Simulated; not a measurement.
**VH₂O (sextet): from a generated start to a stationary point**

Where does this start of VH₂O (sextet) end when it is relaxed?

Program: an electronic-structure code, Gaussian basis. Level of theory: UKS PBE0/def2-TZVP. These are calculated values, not measurements.

## (1) The system as given

4 atoms, charge 0, spin multiplicity 6.

Atoms are counted from 1 here; the program's logs count them from 0.

Bond lengths: V1–O2 2.112 Å, O2–H3 0.965 Å, O2–H4 0.965 Å. Angles: V1–O2–H3 124.3°, V1–O2–H4 124.3°, H3–O2–H4 111.4°.

As a file:

```
V    -0.5677    0.0001   -0.0010
O     1.5444   -0.0002    0.0028
H     2.0880    0.7970    0.0013
H     2.0878   -0.7975    0.0063
```

The start was built by rule and, where that kept it together, relaxed with GFN2-xTB. Sticks and bond lists go by distance. 

## (2) The run

The input, in.yaml:

```yaml
crystal:
  periodic: [false, false, false]
  atoms:
    - {symbol: V, position_ang: [-0.567689, 0.000072, -0.001026]}
    - {symbol: O, position_ang: [1.544426, -0.000196, 0.002791]}
    - {symbol: H, position_ang: [2.088040, 0.797015, 0.001256]}
    - {symbol: H, position_ang: [2.087830, -0.797543, 0.006291]}
basis:
  gaussian: {orbitals: def2-TZVP}
magnetization: {spin_polarized: true, initial_magnetization: 5}
hamiltonian: {xc: pbe0}
relax: {f_tol: 0.004, max_steps: 80}
```

The run is started by

```
dft run in.yaml --threads 1 --pin off --events-out ev --progress --plain --max-ram 2176MiB
```

Standard output, cut to the lines that bear on the results:

```text
Functional definition: PBE0
  name "PBE0"
  cite "Adamo & Barone, J. Chem. Phys. 110, 6158 (1999) doi:10.1063/1.478522"
  cite "Perdew, Burke & Ernzerhof, Phys. Rev. Lett. 77, 3865 (1996) doi:10.1103/PhysRevLett.77.3865"
  parent pbe
[...]
746 factors; their error is unknown
[...]
mean field -27758.20012860 eV, -1020.0950395422 hartree, gradient 1.7e-5 eV, S^2 8.750951; 4 other end points of the search recorded, 0 dependent functions left out
[...]
reference -27758.20016551 eV, -1020.0950408987 hartree; 19, 14 occupied and 69, 74 virtual orbitals, 746 factors
relax step   1: F+E_penalty+E_count = -27758.20012860 eV  Δ(F+E_penalty+E_count) = +0.000e0 eV  max|allowed force component| = 4.461e-1 eV/Å  Δτ_max = 0.0000 Å  (98 SCF iters, accepted)
[...]
relax step   6: F+E_penalty+E_count = -27758.22440674 eV  Δ(F+E_penalty+E_count) = -2.489e-5 eV  max|allowed force component| = 7.862e-3 eV/Å  Δτ_max = 0.0031 Å  (49 SCF iters, accepted)
[...]
relax step   7: F+E_penalty+E_count = -27758.22440911 eV  Δ(F+E_penalty+E_count) = -2.376e-6 eV  max|allowed force component| = 3.896e-5 eV/Å  Δτ_max = 0.0003 Å  (47 SCF iters, accepted)
746 factors; their error is unknown
[...]
mean field -27758.22440911 eV, -1020.0959318346 hartree, gradient 4.9e-6 eV, S^2 8.750832; 5 other end points of the search recorded, 0 dependent functions left out
[...]
reference -27758.22444574 eV, -1020.0959331805 hartree; 19, 14 occupied and 69, 74 virtual orbitals, 746 factors
Total energy: -27758.22444574 eV, -1020.0959331805 hartree
Atom 0 at    -0.644542     0.000082    -0.001165 Å, force     0.000017    -0.000000     0.000000 eV/Å
Atom 1 at     1.557428    -0.000198     0.002815 Å, force    -0.000006     0.000000    -0.000000 eV/Å
Atom 2 at     2.119963     0.779955     0.001367 Å, force    -0.000005    -0.000039     0.000000 eV/Å
Atom 3 at     2.119758    -0.780491     0.006295 Å, force    -0.000005     0.000039    -0.000000 eV/Å
Dipole moment:     0.811912    -0.000103     0.001467 e Å
```

It took 75 s on 1 thread of Arm Neoverse V1, shared host; peak memory 0.25 GiB.

Relaxation path: (the energy doesn't fall at every step)

```
step  energy from step 1 (eV)  largest force component (eV/Å)
   1                   0.0000                          0.4461
   2                  -0.0157                          0.2475
   3                  -0.0241                          0.0307
   4                  -0.0230                          0.3438
   5                  -0.0243                          0.0140
   6                  -0.0243                          0.0079
   7                  -0.0243                          0.0000
```

Close pairs (by a distance rule), those that changed most:

```
 bond  before (Å)  after (Å)  change (Å)
V1–O2       2.112      2.202      +0.090
O2–H3       0.965      0.962      -0.003
O2–H4       0.965      0.962      -0.003
```

Mulliken charges at the end point, from the report:

```
atom  value (e)
  V1      -0.06
  O2      -0.65
  H3       0.35
  H4       0.35
```

At the end: Bond lengths: V1–O2 2.202 Å, O2–H3 0.962 Å, O2–H4 0.962 Å. Angles: V1–O2–H3 125.8°, V1–O2–H4 125.8°, H3–O2–H4 108.4°.

## (3) Results

```
                  quantity           value
                     steps               7
             energy gained        0.024 eV
shift from the start (rms)         0.047 Å
              total energy  -27758.2244 eV
             dipole moment          3.90 D
                      ⟨S²⟩           8.751
```

In words: The bonds of the start are those of the end. V1–O2 went from 2.112 to 2.202 Å. No vibrations were run, so this is a stationary point, not a proven minimum, and this spin need not be the ground state's.
